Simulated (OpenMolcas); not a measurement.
# Rh⁴⁺ among point charges: CASSCF and CASPT2 levels and susceptibility

How does a field of 6 point charges split the states of Rh⁴⁺, and what χT follows?

The numbers are computed with OpenMolcas 26.06 (state-averaged CASSCF and CASPT2, spin-orbit coupling by RASSI with atomic mean-field integrals), except any that are marked as measured or tabulated.

### Step 1. The system

| Property | Result |
| --- | --- |
| Species | Rh⁴⁺ (rhodium, Z = 45, 41 electrons) |
| Basis | ANO-RCC-VDZP [6s5p3d1f], 43 functions |
| Scalar Hamiltonian | DKH2, point nucleus |
| Inactive shells | 1s 2s 2p 3s 3p 3d 4s 4p |
| Active space | 5 electrons in 5 orbitals (4d) |
| Some configurations of this space | 4d5 |
| Orbitals | optimised for each spin and parity, averaged over all roots |

The outer shells:

4d5
```
4d [↑ ][↑ ][↑ ][↑ ][↑ ]
```

The ion sits among 6 point charges of -0.65 e arranged as an octahedron (Oh), 1.8 Å from the ion.

The work runs as a chain of OpenMolcas steps in one folder; each step below is one input file. Labels, J, g values, rates, χT and fits are worked out afterwards by a script from the matrices that RASSI stores. The input lists half of the charges; inversion (Group=XYZ) makes the rest.

### Step 2. GATEWAY and SEWARD: basis and integrals

The input, a.inp:

```
&GATEWAY
Coord
1

Rh 0.0 0.0 0.0
Basis=ANO-RCC-VDZP
Group=XYZ
NoMove
AngMom=0.0 0.0 0.0
AMFI
XField
3 Angstrom 0
1.800000 0.000000 0.000000 -0.650000
0.000000 1.800000 0.000000 -0.650000
0.000000 0.000000 1.800000 -0.650000
&SEWARD
```

Run with:

```sh
$ OMP_NUM_THREADS=1 MOLCAS_MEM=1689 MOLCAS_PROJECT=a pymolcas a.inp > a.log
```

Standard output:

```text
Basis set label: RH.ANO-RCC...6S5P3D1F.

      Electronic valence basis set:
      ------------------
      Associated Effective Charge  45.000000 au
      Associated Actual Charge     45.000000 au
      Nuclear Model: Point charge

      Shell  nPrim  nBasis  Cartesian Spherical Contaminant
         s      21       6        X
         p      18       5        X
         d      13       3                 X
         f       6       1                 X
                  Relativistic Douglas-Kroll-Hess integrals:
                    - DKH order of Hamiltonian: 2
                    - DKH order of Properties : 0
                  Atomic mean-field integrals
```

### Step 3. CASSCF: sextets of even parity, 1 root

The input, a.inp:

```
&RASSCF
FileOrb=start.orb
Symmetry=1
Spin=6
nActEl=5 0 0
Inactive=9 9
Ras2=5 0
CIRoot=1 1 1
SDav=1
CIMx=300
Iter=120 100
PrWF=0.3
OrbListing=Nothing
MaxOrb=0
>>> COPY $Project.JobIph JOB001
```

Run with:

```sh
$ OMP_NUM_THREADS=1 MOLCAS_MEM=1689 MOLCAS_PROJECT=a pymolcas a.inp > a.log
```

start.orb holds the contracted functions of the basis, ordered by shell, or the orbitals of the step before.

Standard output:

```text
Wave function specifications:
      -----------------------------

      Number of closed shell electrons          36
      Number of electrons in active shells       5
      Max number of holes in RAS1 space          0
      Max nr of electrons in RAS3 space          0
      Number of inactive orbitals               18
      Number of active orbitals                  5
      Number of secondary orbitals              20
      Spin quantum number                      2.5
      State symmetry                             1
Orbital specifications:
      -----------------------

      Symmetry species                           1   2
                                                ag  au
      Frozen orbitals                            0   0
      Inactive orbitals                          9   9
      Active orbitals                            5   0
      RAS1 orbitals                              0   0
      RAS2 orbitals                              5   0
      RAS3 orbitals                              0   0
      Secondary orbitals                         7  13
      Deleted orbitals                           0   0
      Number of basis functions                 21  22
      Number of CSFs                             1
      Number of root(s) required                 1
      Iter CI   SX   CI       RASSCF       Energy    max ROT     max BLB   max BLB  Level Ln srch  Step   QN
          iter iter root      energy       change     param      element    value   shift minimum  type update
 Nr of preliminary CI iterations:   1
      Total energies have been shifted. Add                -4000.00 au
        1   1    6    1  -781.03308143    0.00E+00   2.18E-01*  12  19 1  4.54E-01*  0.00   0.00    SX    NO
        2   1    5    1  -781.53748709   -5.04E-01* -1.87E-02    9  15 2  1.67E-01*  0.00   0.00    SX    NO
        3   1    5    1  -781.54994574   -1.25E-02*  1.11E-02    6  15 2  1.58E-02*  0.00   0.00    SX    NO
        4   1    5    1  -781.55062663   -6.81E-04*  3.55E-03    8  14 2  1.03E-02*  0.00   0.00    SX    NO
        5   1    4    1  -781.55071633   -8.97E-05*  1.07E-03    9  15 2 -3.40E-03*  0.00   0.72    QN   YES
        6   1    3    1  -781.55073219   -1.59E-05*  1.73E-05    8  14 2  2.82E-05   0.00   1.01    QN   YES
        7   1    3    1  -781.55073219   -3.59E-09   1.32E-06    7  13 2  5.89E-06   0.00   1.10    QN   YES
      Convergence after  7 iterations
        8   1    3    1  -781.55073219   -3.64E-11   1.32E-06    9  12 2 -1.29E-07   0.00   1.10    QN   YES
      Natural orbitals and occupation numbers for root  1
      sym 1:   1.000000   1.000000   1.000000   1.000000   1.000000
::    RASSCF root number  1 Total energy:  -4781.55073219
```

### Step 4. CASSCF: quartets of even parity, 24 roots

The input, a.inp:

```
&RASSCF
FileOrb=start.orb
Symmetry=1
Spin=4
nActEl=5 0 0
Inactive=9 9
Ras2=5 0
CIRoot=24 24 1
SDav=24
CIMx=300
Iter=120 100
PrWF=0.3
OrbListing=Nothing
MaxOrb=0
>>> COPY $Project.JobIph JOB002
```

Standard output (excerpt; [...] marks lines left out):

```text
[...]
      Number of active orbitals                  5
[...]
      Spin quantum number                      1.5
[...]
      Active orbitals                            5   0
[...]
      Number of CSFs                            24
      Number of root(s) required                24
[...]
      Convergence after  7 iterations
[...]
      Natural orbitals and occupation numbers for root  1
      sym 1:   1.747943   1.011130   0.979226   1.010517   0.251184
      Natural orbitals and occupation numbers for root  2
      sym 1:   1.013559   1.710643   0.285915   1.050982   0.938901
      Natural orbitals and occupation numbers for root  3
      sym 1:   1.721085   1.038269   0.275902   1.014682   0.950061
::    RASSCF root number  1 Total energy:  -4781.42053850
::    RASSCF root number  2 Total energy:  -4781.42053850
::    RASSCF root number  3 Total energy:  -4781.42053850
[...]
::    RASSCF root number 21 Total energy:  -4781.31946850
::    RASSCF root number 22 Total energy:  -4781.31701830
::    RASSCF root number 23 Total energy:  -4781.31701830
::    RASSCF root number 24 Total energy:  -4781.31701830
```

### Step 5. Reference wave functions, doublets of even parity, 75 roots

The input, a.inp:

```
&RASSCF
FileOrb=start.orb
Symmetry=1
Spin=2
nActEl=5 0 0
Inactive=9 9
Ras2=5 0
CIRoot=75 75 1
SDav=75
CIMx=300
Iter=120 100
PrWF=0.3
OrbListing=Nothing
MaxOrb=0
>>> COPY $Project.JobIph JOB003
```

Run with:

```sh
$ OMP_NUM_THREADS=1 MOLCAS_MEM=1689 MOLCAS_PROJECT=a pymolcas a.inp > a.log
```

Standard output (excerpt; [...] marks lines left out):

```text
[...]
      Number of active orbitals                  5
[...]
      Spin quantum number                      0.5
[...]
      Active orbitals                            5   0
[...]
      Number of CSFs                            75
      Number of root(s) required                75
[...]
      Convergence after  7 iterations
[...]
      Natural orbitals and occupation numbers for root  1
      sym 1:   1.023608   1.646857   0.312846   1.664265   0.352424
      Natural orbitals and occupation numbers for root  2
      sym 1:   1.668303   1.651593   0.345028   0.316903   1.018172
      Natural orbitals and occupation numbers for root  3
      sym 1:   1.629784   1.618323   0.394747   1.062025   0.295121
::    RASSCF root number  1 Total energy:  -4781.36420273
::    RASSCF root number  2 Total energy:  -4781.36420273
::    RASSCF root number  3 Total energy:  -4781.36420273
[...]
::    RASSCF root number 27 Total energy:  -4781.30964807
::    RASSCF root number 28 Total energy:  -4781.30964807
::    RASSCF root number 29 Total energy:  -4781.30834830
::    RASSCF root number 30 Total energy:  -4781.30834830
```

### Step 6. RASSI: spin-orbit coupling between the states

The input, a.inp:

```
&RASSI
NrOfJobIphs=3 1 24 75
1
1 2 3 4 5 6 7 8 9 10 11 12 13 14 15 16 17 18 19 20 21 22 23 24
1 2 3 4 5 6 7 8 9 10 11 12 13 14 15 16 17 18 19 20 21 22 23 24 25 26 27
28 29 30 31 32 33 34 35 36 37 38 39 40 41 42 43 44 45 46 47 48 49 50 51
52 53 54 55 56 57 58 59 60 61 62 63 64 65 66 67 68 69 70 71 72 73 74 75
IphNames
JOB001
JOB002
JOB003
EJob
SpinOrbit
DIPRint=1.0
SOCoupling=1000.0
Subsets=2
Property=9
'ANGMOM' 1 'ANGMOM' 2 'ANGMOM' 3 'MLTPL  1' 1 'MLTPL  1' 2 'MLTPL  1' 3
'AMFI' 1 'AMFI' 2 'AMFI' 3
SOProperty=3
'ANGMOM' 1 'ANGMOM' 2 'ANGMOM' 3
```

Run with:

```sh
$ OMP_NUM_THREADS=1 MOLCAS_MEM=1689 MOLCAS_PROJECT=a pymolcas a.inp > a.log
```

Standard output (excerpt; [...] marks lines left out):

```text
SPIN-FREE ENERGIES:
  (Shifted by EMIN (a.u.) =      -4781.5507321889)
 SF State       Relative EMIN(au)   Rel lowest level(eV)    D:o, cm**(-1)      L_eff
     1             0.0000000000        0.0000000000              0.0000         0.0
     2             0.1301936924        3.5427508520          28574.2127         3.6
     3             0.1301936924        3.5427508520          28574.2127         3.6
     4             0.1301936924        3.5427508520          28574.2127         3.6
     5             0.1365019625        3.7144076251          29958.7179         4.0
     6             0.1365019625        3.7144076251          29958.7179         4.0
     7             0.1365019625        3.7144076251          29958.7179         4.0
     8             0.1381416389        3.7590254918          30318.5853         4.0
     9             0.1381416389        3.7590254918          30318.5853         4.0
    10             0.1383729909        3.7653209005          30369.3612         4.0
[...]
Eigenvalues of complex Hamiltonian:
   -----------------------------------
  (Shifted by EMIN (a.u.) =      -4781.5507321889)
 SO State       Relative EMIN(au)   Rel lowest level(eV)    D:o, cm**(-1)     J-value
     1            -0.0017238666        0.0000000000              0.0000         2.0
     2            -0.0017238666        0.0000000000              0.0000         2.0
     3            -0.0017230125        0.0000232419              0.1875         1.7
     4            -0.0017230125        0.0000232419              0.1875         2.3
     5            -0.0017230125        0.0000232419              0.1875         2.1
     6            -0.0017230125        0.0000232419              0.1875         1.7
     7             0.1257189060        3.4678945099          27970.4555         3.0
     8             0.1257189060        3.4678945099          27970.4555         3.0
     9             0.1275880424        3.5187563029          28380.6836         3.5
    10             0.1275880424        3.5187563029          28380.6836         3.5
    11             0.1275880424        3.5187563029          28380.6836         3.2
[...]
```

These steps took 20 s in all on 1 thread of Arm Neoverse V2, shared host.

Spin-free states, with their symmetry labels:

| state | degeneracy | E (cm-1) | free-ion L (%) |
| --- | --- | --- | --- |
| 6A1 | 1 | 0 | S (100) |
| 4T1 | 3 | 28574 | G (80) |
| 4T2 | 3 | 29959 | G (98) |
| 4E | 2 | 30319 | G (100) |
| 4A1 | 1 | 30369 | G (100) |
| 4T2 | 3 | 36688 | D (96) |
| 4T1 | 3 | 37031 | P (81) |
| 4E | 2 | 37369 | D (100) |
| 2T2 | 3 | 40938 | I (74) |
| 2A2 | 1 | 42047 | I (86) |
| 2T1 | 3 | 42284 | I (89) |
| 2T2 | 3 | 42664 | I (91) |
| 2E | 2 | 43054 | I (97) |
| 2A1 | 1 | 43491 | I (100) |
| 2T2 | 3 | 46963 | D (53) |
| 2E | 2 | 48352 | D (81) |
| 2T1 | 3 | 49882 | F (76) |
| 4T1 | 3 | 50301 | F (99) |
| 4A2 | 1 | 50757 | F (100) |
| 2T2 | 3 | 51255 | F (35) |
| 4T2 | 3 | 51294 | F (95) |
| 2A2 | 1 | 51429 | F (86) |
| 2T1 | 3 | 52912 | H (78) |
| 2E | 2 | 53197 | G (54) |

With spin-orbit coupling:

```
E (cm-1)  Degeneracy  Label  2S+1               g
     0.0           2     Γ7     6  3.33 3.33 3.33
     0.2           4     Γ8     6                
   27970           2     Γ7     4  2.28 2.28 2.28
   28381           4     Γ8     4                
   28453           4     Γ8     4                
   28811           2     Γ6     4  2.56 2.56 2.56
   29394           2     Γ7     4  1.87 1.87 1.87
   29788           4     Γ8     4                
   30095           2     Γ6     4  4.61 4.61 4.61
   30169           4     Γ8     4                
   30211           4     Γ8     4                
   30254           2     Γ7     4  2.30 2.30 2.30
   30441           2     Γ6     4  0.66 0.66 0.66
   30465           4     Γ8     4                
   34439           4     Γ8     4                
   35032           2     Γ7     4  2.38 2.38 2.38
   35266           4     Γ8     4                
   35999           2     Γ6     4  0.63 0.63 0.63
   36604           2     Γ6     4  0.89 0.89 0.89
   36769           4     Γ8     4                
   37215           2     Γ7     4  4.09 4.09 4.09
   38508           2     Γ6     4  0.90 0.90 0.90
   38685           4     Γ8     4                
   39113           2     Γ7     4  2.39 2.39 2.39
```

The table of states holds 24 of 43 computed; the rest, higher up, is left out. Principal g values are given for doublets only; a zero marks a field direction without first-order Zeeman splitting.

Powder χT (cm³ K/mol): 4.36 at 2 K, 4.37 at 5 K, 4.37 at 10 K, 4.37 at 20 K, 4.37 at 50 K, 4.37 at 100 K, 4.37 at 150 K, 4.37 at 200 K, 4.37 at 250 K, 4.37 at 300 K.

A ligand-field fit to the states below 45000 cm-1 gives 10Dq = 3730 cm-1, B = 999 cm-1 and C = 4052 cm-1 (C/B = 4.05), with a deviation of 49 cm-1.

Orbitals of the lowest block (energies include the constant potential of the surroundings):

| shell | space | energy (hartree) | mean occupation | ⟨r²⟩ (bohr²) |
| --- | --- | --- | --- | --- |
| 1s | inactive | -858.2513 | 2.000 | 0.00140 |
| 2s | inactive | -128.1546 | 2.000 | 0.0236 |
| 2p | inactive | -114.7619 | 6.000 | 0.0187 |
| 3s | inactive | -24.8728 | 2.000 | 0.173 |
| 3p | inactive | -20.3424 | 6.000 | 0.175 |
| 3d | inactive | -13.0762 | 10.000 | 0.163 |
| 4s | inactive | -4.4840 | 2.000 | 1.08 |
| 4p | inactive | -3.0731 | 6.000 | 1.28 |
| 4d | RAS2 |  | 5.000 | 1.98 |

[end of part 1 of 2]
